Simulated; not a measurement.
**GaF+ (doublet): correlated methods under varied settings**

Aim: run GaF+ (doublet) at one geometry under a spread of methods and options, and see what each costs and gives.

Method: the settings change from run to run; program: unnamed code, Gaussian basis.

28 further runs of the same task are left out: 12 for a known fault of the program, 6 that didn't finish, 10 set aside as unsound or not needed.

### 1 The system

The geometry is a PBE0/def2-TZVP stationary point (not a proven minimum) of the parent state, kept for this charge and spin. No spin-orbit coupling is included. The filled d shell of Ga may be among the frozen orbitals whatever the setting's name suggests; the logs give the count.

2 atoms, charge 1, spin multiplicity 2.

Atoms are counted from 1 here; the program's logs count them from 0.

Bond lengths: F1–Ga2 1.764 Å.

### 2 HF/6-31G

in.yaml reads:

```yaml
crystal:
  periodic: [false, false, false]
  atoms:
    - {symbol: F, position_ang: [0.000000, 0.000000, 0.000000]}
    - {symbol: Ga, position_ang: [0.000000, 0.000000, 1.763700]}
basis:
  gaussian: {orbitals: 6-31G}
total_charge: 1
magnetization: {spin_polarized: true, initial_magnetization: 1}
hamiltonian: {xc: hf}
accuracy: high
output: {forces: true, orbitals: {seedname: orbitals}}
```

On the command line:

```
$ dft run in.yaml --threads 1 --pin off --events-out ev --progress --plain --max-ram 2393MiB
```

Log:

```text
Functional definition: HF
  name "HF"
  cite "Fock, Z. Phys. 61, 126 (1930) doi:10.1007/BF01340294"
  parent pbe
  exchange = exact_x
  correlation = 0
572 factors; integrals over basis functions are off by at most 3.8e-9 eV
mean field evaluation 1: about -55013.0999 eV, gradient 5.2e1 eV
mean field evaluation 2: about -55013.2325 eV, gradient 5.2e1 eV
mean field evaluation 4: about -55022.7790 eV, gradient 4.1e0 eV
mean field evaluation 8: about -55023.0596 eV, gradient 2.5e-1 eV
mean field evaluation 16: about -55023.0631 eV, gradient 5.3e-5 eV
mean field evaluation 32: about -55014.9245 eV, gradient 2.2e1 eV
mean field evaluation 64: about -55015.6448 eV, gradient 1.2e0 eV
mean field -55023.06305584 eV, -2022.0602713306 hartree, gradient 3.1e-8 eV, S^2 0.766474; 0 other end points of the search recorded, 0 dependent functions left out
the calculation of the forces begins
reference -55023.06305584 eV, -2022.0602713306 hartree; 20, 19 occupied and 18, 19 virtual orbitals, 572 factors
Total energy: -55023.06305584 eV, -2022.0602713306 hartree
Atom 0 at     0.000000     0.000000     0.000000 Å, force     0.000000    -0.000000     1.044383 eV/Å
Atom 1 at     0.000000     0.000000     1.763700 Å, force    -0.000000     0.000000    -1.044383 eV/Å
Dipole moment:     0.000000     0.000000     1.037791 e Å
```

Run time: 10 s. Hardware: 1 thread of Intel Xeon at 2.50GHz, shared host.

From the report: ⟨S²⟩ of the determinant 0.766 (pure doublet: 0.75).

### 3 HF/aug-cc-pVDZ

Edit in.yaml of step 2 so:

```diff
@@ -6,3 +6,3 @@
 basis:
-  gaussian: {orbitals: 6-31G}
+  gaussian: {orbitals: aug-cc-pVDZ}
 total_charge: 1
@@ -10,3 +10,2 @@
 hamiltonian: {xc: hf}
-accuracy: high
-output: {forces: true, orbitals: {seedname: orbitals}}
+output: {orbitals: {seedname: orbitals}}
```

Launched as before.

Log:

```text
Functional definition: HF
  name "HF"
  cite "Fock, Z. Phys. 61, 126 (1930) doi:10.1007/BF01340294"
  parent pbe
  exchange = exact_x
  correlation = 0
619 factors; integrals over basis functions are off by at most 5.9e-4 eV
mean field evaluation 1: about -55021.2906 eV, gradient 5.4e1 eV
mean field evaluation 2: about -55021.3080 eV, gradient 5.4e1 eV
mean field evaluation 4: about -55031.6642 eV, gradient 4.3e0 eV
mean field evaluation 8: about -55031.8736 eV, gradient 3.3e-3 eV
mean field evaluation 16: about -55029.3701 eV, gradient 5.7e-1 eV
mean field evaluation 32: about -55029.1027 eV, gradient 9.6e0 eV
mean field evaluation 64: about -55023.4996 eV, gradient 3.3e0 eV
mean field -55031.87363821 eV, -2022.3840542605 hartree, gradient 2.8e-5 eV, S^2 0.760822; 0 other end points of the search recorded, 0 dependent functions left out
reference -55031.87363821 eV, -2022.3840542605 hartree; 20, 19 occupied and 39, 40 virtual orbitals, 619 factors
Total energy: -55031.87363821 eV, -2022.3840542605 hartree
```

It took 12 s on 1 thread of Intel Xeon at 2.50GHz, shared host.

From the report: ⟨S²⟩ of the determinant 0.761 (pure doublet: 0.75).

### 4 BCCD(T) on UHF/6-31G

in.yaml reads:

```yaml
crystal:
  periodic: [false, false, false]
  atoms:
    - {symbol: F, position_ang: [0.000000, 0.000000, 0.000000]}
    - {symbol: Ga, position_ang: [0.000000, 0.000000, 1.763700]}
basis:
  gaussian: {orbitals: 6-31G}
total_charge: 1
magnetization: {spin_polarized: true, initial_magnetization: 1}
correlation: {method: bccd_t, electrons: outside_noble_gas}
scf: {lower_state_search: off}
```

The command is unchanged.

Log, cut to the lines that bear on the results:

```text
Functional definition: HF
  name "HF"
  cite "Fock, Z. Phys. 61, 126 (1930) doi:10.1007/BF01340294"
  parent pbe
[...]
333 factors; integrals over basis functions are off by at most 5.7e-4 eV
[...]
mean field -55023.06285845 eV, -2022.0602640765 hartree, gradient 2.4e-6 eV, S^2 0.766473; 0 other end points of the search recorded, 0 dependent functions left out
15 core orbitals not correlated, not the lowest: weight in the atoms' cores, before any rotation towards them, 0.944 or more for the frozen orbitals, at most 0.051 for the correlated occupied ones
reference -55023.06285845 eV, -2022.0602640765 hartree; 5, 4 occupied and 18, 19 virtual orbitals, 333 factors
second order -4.02947267 eV of doubles, -0.00000000 eV of singles
cycle   1  -3.77179788 eV  change    2.6e-1 eV  update   9.7e-2
[...]
cycle  11  -4.00726437 eV  change    2.8e-6 eV  update   8.5e-6
perturbative correction -0.15424047 eV, -0.0056682326 hartree
Total energy: -55027.22436329 eV, -2022.2131965585 hartree
Checks for a lower state left out: stability, starts, cluster_reference, orbital_swaps, neighbouring_geometries, increment
```

Run time: 6.5 s. Hardware: 1 thread of Intel Xeon at 2.50GHz, shared host.

From the report: ⟨S²⟩ of the determinant 0.766 (pure doublet: 0.75); correlation -4.1615 eV; largest double amplitude 0.04.

### 5 CASSCF(9,5)/6-31G

in.yaml reads:

```yaml
crystal:
  periodic: [false, false, false]
  atoms:
    - {symbol: F, position_ang: [0.000000, 0.000000, 0.000000]}
    - {symbol: Ga, position_ang: [0.000000, 0.000000, 1.763700]}
basis:
  gaussian: {orbitals: 6-31G}
total_charge: 1
magnetization: {spin_polarized: false, initial_magnetization: 1}
correlation: {active_space: {window: {electrons: 9, orbitals: 5}}}
accuracy: high
output: {forces: true}
```

The command is unchanged.

Log, cut to the lines that bear on the results:

```text
Functional definition: HF
  name "HF"
  cite "Fock, Z. Phys. 61, 126 (1930) doi:10.1007/BF01340294"
  parent pbe
[...]
572 factors; integrals over basis functions are off by at most 3.8e-9 eV
[...]
mean field -55022.98714037 eV, -2022.0574814884 hartree, gradient 2.1e-8 eV, S^2 0.750000; 4 other end points of the search recorded, 0 dependent functions left out
reference -55022.98714037 eV, -2022.0574814884 hartree; 20, 19 occupied and 18, 19 virtual orbitals, 572 factors
state -55022.98714037 eV, -2022.0574814884 hartree
[...]
Total energy: -55022.98714037 eV, -2022.0574814884 hartree
Atom 0 at     0.000000     0.000000     0.000000 Å, force     0.000000    -0.000000     1.526404 eV/Å
Atom 1 at     0.000000     0.000000     1.763700 Å, force    -0.000000     0.000000    -1.526404 eV/Å
Dipole moment:     0.000000    -0.000000     1.081832 e Å
```

Wall time 16 s (1 thread of Intel Xeon at 2.50GHz, shared host).

From the report: 5 determinants; active occupations 2.00, 2.00, 2.00, 2.00, 1.00. With so small a space the active step adds no correlation: the energy is the mean field's.

### 6 CASSCF(7,7)/cc-pVDZ

in.yaml reads:

```yaml
crystal:
  periodic: [false, false, false]
  atoms:
    - {symbol: F, position_ang: [0.000000, 0.000000, 0.000000]}
    - {symbol: Ga, position_ang: [0.000000, 0.000000, 1.763700]}
basis:
  gaussian: {orbitals: cc-pVDZ}
total_charge: 1
magnetization: {spin_polarized: false, initial_magnetization: 1}
correlation: {active_space: {window: {electrons: 7, orbitals: 7}, states: [{multiplicity: 2, weights: [0.5, 1]}, {multiplicity: 4, weights: [1]}], root: 1}}
accuracy: high
```

The command is unchanged.

Log:

```text
Functional definition: HF
  name "HF"
  cite "Fock, Z. Phys. 61, 126 (1930) doi:10.1007/BF01340294"
  parent pbe
  exchange = exact_x
  correlation = 0
764 factors; integrals over basis functions are off by at most 4.4e-9 eV
mean field evaluation 1: about -55021.3021 eV, gradient 7.3e1 eV
mean field evaluation 2: about -55021.3613 eV, gradient 7.2e1 eV
mean field evaluation 4: about -55030.9358 eV, gradient 1.2e1 eV
mean field evaluation 8: about -55031.4362 eV, gradient 5.2e-1 eV
mean field evaluation 16: about -55031.4384 eV, gradient 2.2e-7 eV
mean field evaluation 32: about -55021.3021 eV, gradient 7.3e1 eV
mean field -55031.43840024 eV, -2022.3680595603 hartree, gradient 1.2e-8 eV, S^2 0.750000; 1 other end points of the search recorded, 0 dependent functions left out
reference -55031.43840024 eV, -2022.3680595603 hartree; 20, 19 occupied and 21, 22 virtual orbitals, 764 factors
state -55032.64589364 eV, -2022.4124341240 hartree
state -55030.47137406 eV, -2022.3325220034 hartree
state -55026.90387086 eV, -2022.2014186789 hartree
Total energy: -55030.47137406 eV, -2022.3325220034 hartree
```

Run time: 29 s. Hardware: 1 thread of Intel Xeon at 2.50GHz, shared host.

From the report: 1,225 determinants; active occupations (of the averaged states) 1.99, 1.97, 1.38, 1.19, 0.44, 0.02, 0.01.

### 7 NEVPT4(SD)(1,2)/cc-pVDZ

in.yaml reads:

```yaml
crystal:
  periodic: [false, false, false]
  atoms:
    - {symbol: F, position_ang: [0.000000, 0.000000, 0.000000]}
    - {symbol: Ga, position_ang: [0.000000, 0.000000, 1.763700]}
basis:
  gaussian: {orbitals: cc-pVDZ}
total_charge: 1
magnetization: {spin_polarized: false, initial_magnetization: 1}
correlation: {method: fic_nevpt4_sd, electrons: outside_noble_gas, active_space: {window: {electrons: 1, orbitals: 2}}}
scf: {lower_state_search: full}
```

The command is unchanged.

Log, cut to the lines that bear on the results:

```text
Functional definition: HF
  name "HF"
  cite "Fock, Z. Phys. 61, 126 (1930) doi:10.1007/BF01340294"
  parent pbe
[...]
458 factors; integrals over basis functions are off by at most 9.0e-4 eV
[...]
mean field -55031.43829760 eV, -2022.3680557880 hartree, gradient 1.0e-6 eV, S^2 0.750000; 7 other end points of the search recorded, 0 dependent functions left out
reference -55031.43829760 eV, -2022.3680557880 hartree; 20, 19 occupied and 21, 22 virtual orbitals, 458 factors
state -55031.43829760 eV, -2022.3680557880 hartree
state -55031.43829760 eV, -2022.3680557880 hartree; corrected -55037.59430856 eV, -2022.5942850183 hartree
WARN: 1 active orbitals are nearly empty or full. The corrections depend on them more than the energy does, and are more stable in an active space without them
Total energy: -55037.59430856 eV, -2022.5942850183 hartree
```

Wall time 18 s (1 thread of Intel Xeon at 2.50GHz, shared host).

From the report: 1 determinant; active occupations 1.00, 0.00. The report marks this result as in doubt.

### 8 CASSCF(5,6)/6-31G

in.yaml reads:

```yaml
crystal:
  periodic: [false, false, false]
  atoms:
    - {symbol: F, position_ang: [0.000000, 0.000000, 0.000000]}
    - {symbol: Ga, position_ang: [0.000000, 0.000000, 1.763700]}
basis:
  gaussian: {orbitals: 6-31G}
total_charge: 1
magnetization: {spin_polarized: false, initial_magnetization: 1}
correlation: {active_space: {window: {electrons: 5, orbitals: 6}}}
```

The command is unchanged.

Log:

```text
Functional definition: HF
  name "HF"
  cite "Fock, Z. Phys. 61, 126 (1930) doi:10.1007/BF01340294"
  parent pbe
  exchange = exact_x
  correlation = 0
333 factors; integrals over basis functions are off by at most 5.7e-4 eV
mean field evaluation 1: about -55012.9758 eV, gradient 7.3e1 eV
mean field evaluation 2: about -55013.0138 eV, gradient 7.2e1 eV
mean field evaluation 4: about -55022.4768 eV, gradient 1.2e1 eV
mean field evaluation 8: about -55022.9797 eV, gradient 1.0e0 eV
mean field evaluation 16: about -55016.0842 eV, gradient 4.2e1 eV
mean field evaluation 32: about -55016.0842 eV, gradient 4.2e1 eV
mean field -55022.98694420 eV, -2022.0574742791 hartree, gradient 2.1e-6 eV, S^2 0.750000; 4 other end points of the search recorded, 0 dependent functions left out
reference -55022.98694420 eV, -2022.0574742791 hartree; 20, 19 occupied and 18, 19 virtual orbitals, 333 factors
state -55024.65722179 eV, -2022.1188558486 hartree
Total energy: -55024.65722179 eV, -2022.1188558486 hartree
```

Wall time 25 s (1 thread of Intel Xeon at 2.50GHz, shared host).

From the report: 300 determinants; active occupations 1.98, 1.96, 1.00, 0.03, 0.02, 0.00.

### 9 NEVPT2(11,7)/cc-pVDZ

in.yaml reads:

```yaml
crystal:
  periodic: [false, false, false]
  atoms:
    - {symbol: F, position_ang: [0.000000, 0.000000, 0.000000]}
    - {symbol: Ga, position_ang: [0.000000, 0.000000, 1.763700]}
basis:
  gaussian: {orbitals: cc-pVDZ}
total_charge: 1
magnetization: {spin_polarized: false, initial_magnetization: 1}
hamiltonian: {pseudopotentials: {relativity: scalar}}
correlation: {method: sc_nevpt2, electrons: all, active_space: {window: {electrons: 11, orbitals: 7}}}
output: {forces: true}
```

The command is unchanged.

Log, cut to the lines that bear on the results:

```text
Functional definition: HF
  name "HF"
  cite "Fock, Z. Phys. 61, 126 (1930) doi:10.1007/BF01340294"
  parent pbe
[...]
456 factors; integrals over basis functions are off by at most 9.0e-4 eV
[...]
mean field -55442.69756619 eV, -2037.4815551474 hartree, gradient 1.4e-6 eV, S^2 0.750000; 1 other end points of the search recorded, 0 dependent functions left out
reference -55442.69756619 eV, -2037.4815551474 hartree; 20, 19 occupied and 21, 22 virtual orbitals, 456 factors
state -55443.40052642 eV, -2037.5073884592 hartree
state -55443.40052642 eV, -2037.5073884592 hartree; corrected -55448.83170389 eV, -2037.7069805500 hartree
WARN: 1 active orbitals are nearly empty or full. The corrections depend on them more than the energy does, and are more stable in an active space without them
[...]
Total energy: -55448.83170389 eV, -2037.7069805500 hartree
Relativity: scalar
Atom 0 at     0.000000     0.000000     0.000000 Å, force    -0.000000    -0.000000     0.857957 eV/Å
Atom 1 at     0.000000     0.000000     1.763700 Å, force     0.000000     0.000000    -0.857957 eV/Å
Dipole moment:    -0.000000    -0.000000     0.850928 e Å
```

Wall time 16 s (1 thread of Intel Xeon at 2.50GHz, shared host).

From the report: 60 determinants; active occupations 2.00, 2.00, 2.00, 2.00, 1.97, 1.00, 0.03. The report marks this result as in doubt.

### 10 CCSD(T)/cc-pVDZ

in.yaml reads:

```yaml
crystal:
  periodic: [false, false, false]
  atoms:
    - {symbol: F, position_ang: [0.000000, 0.000000, 0.000000]}
    - {symbol: Ga, position_ang: [0.000000, 0.000000, 1.763700]}
basis:
  gaussian: {orbitals: cc-pVDZ}
total_charge: 1
magnetization: {spin_polarized: true, initial_magnetization: 1}
hamiltonian: {xc: {name: r2SCAN}}
correlation: {method: ccsd_t, electrons: valence}
accuracy: high
scf: {omitted_lower_state_checks: [cluster_reference]}
output: {forces: true}
```

The command is unchanged.

Log, cut to the lines that bear on the results:

```text
Functional definition: r2SCAN
  name "r2SCAN"
  cite "Furness, Kaplan, Ning, Perdew & Sun, J. Phys. Chem. Lett. 11, 8208 (2020) doi:10.1021/acs.jpclett.0c02405"
  cite "Furness, Kaplan, Ning, Perdew & Sun, J. Phys. Chem. Lett. 11, 9248 (2020) doi:10.1021/acs.jpclett.0c03077"
  parent r2scan
[...]
764 factors; integrals over basis functions are off by at most 4.4e-9 eV
[...]
mean field -55083.55079000 eV, -2024.2831545607 hartree, gradient 3.4e-8 eV, S^2 0.754825; 1 other end points of the search recorded, 0 dependent functions left out
10 core orbitals not correlated: weight in the atoms' cores, before any rotation towards them, 1.000 or more for the frozen orbitals, at most 0.000 for the correlated occupied ones
reference -55030.83626224 eV, -2022.3459313969 hartree; 10, 9 occupied and 21, 22 virtual orbitals, 764 factors
second order -6.97466078 eV of doubles, -0.53707145 eV of singles
cycle   1  -6.60152187 eV  change    8.8e-1 eV  update   1.3e-1
[...]
cycle  21  -7.02659068 eV  change   -2.3e-9 eV  update   1.6e-9
perturbative correction -0.23406632 eV, -0.0086017785 hartree
[...]
Total energy: -55038.09691924 eV, -2022.6127556200 hartree
Atom 0 at     0.000000     0.000000     0.000000 Å, force    -0.000000     0.000000     0.715640 eV/Å
Atom 1 at     0.000000     0.000000     1.763700 Å, force    -0.000000     0.000000    -0.715640 eV/Å
Dipole moment:    -0.000000    -0.000000     0.825300 e Å
Checks for a lower state left out: cluster_reference
```

It took 86 s on 1 thread of Intel Xeon at 2.50GHz, shared host; peak memory 0.26 GiB.

From the report: ⟨S²⟩ of the determinant 0.755 (pure doublet: 0.75); correlation -7.2607 eV; T1 0.018; largest double amplitude 0.04. The orbitals are Kohn-Sham ones, so correlation energy and T1 don't compare with those on Hartree-Fock orbitals.

### 11 All runs side by side

Where basis and cores are those of an earlier UCCSDT(Q)/cc-pVDZ run (-55037.7448 eV), and the state is the same kind, the miss against it is given. † marks a result that the program doubts.

| level | correlated | functions | energy (eV) | from UCCSDT(Q) (meV) | time |
| --- | --- | --- | --- | --- | --- |
| HF/6-31G |  | 38 | -55023.0631 |  | 10 s |
| HF/aug-cc-pVDZ |  | 59 | -55031.8736 |  | 12 s |
| BCCD(T) on UHF/6-31G | outside noble gas | 38 | -55027.2244 |  | 6.5 s |
| CASSCF(9,5)/6-31G |  | 38 | -55022.9871 |  | 16 s |
| CASSCF(7,7)/cc-pVDZ (excited root 1 of an average) |  | 41 | -55030.4714 |  | 29 s |
| NEVPT4(SD)(1,2)/cc-pVDZ † | outside noble gas | 41 | -55037.5943 | 150.4 | 18 s |
| CASSCF(5,6)/6-31G |  | 38 | -55024.6572 |  | 25 s |
| NEVPT2(11,7)/cc-pVDZ (relativity set) † | all | 41 | -55448.8317 |  | 16 s |
| CCSD(T)/cc-pVDZ (on r2SCAN orbitals) | valence | 41 | -55038.0969 |  | 86 s |

### 12 Summary of results

| quantity | value |
| --- | --- |
| runs | 9 |
| quickest | BCCD(T) on UHF/6-31G, 6.5 s |
| slowest | CCSD(T)/cc-pVDZ (on r2SCAN orbitals), 86 s |

**Reading.** Total energies in different bases, with other cores or another treatment of relativity can't be set against each other. CCSD(T)/cc-pVDZ (on r2SCAN orbitals) took 13 times as long as BCCD(T) on UHF/6-31G; the jobs differ in more than the method.
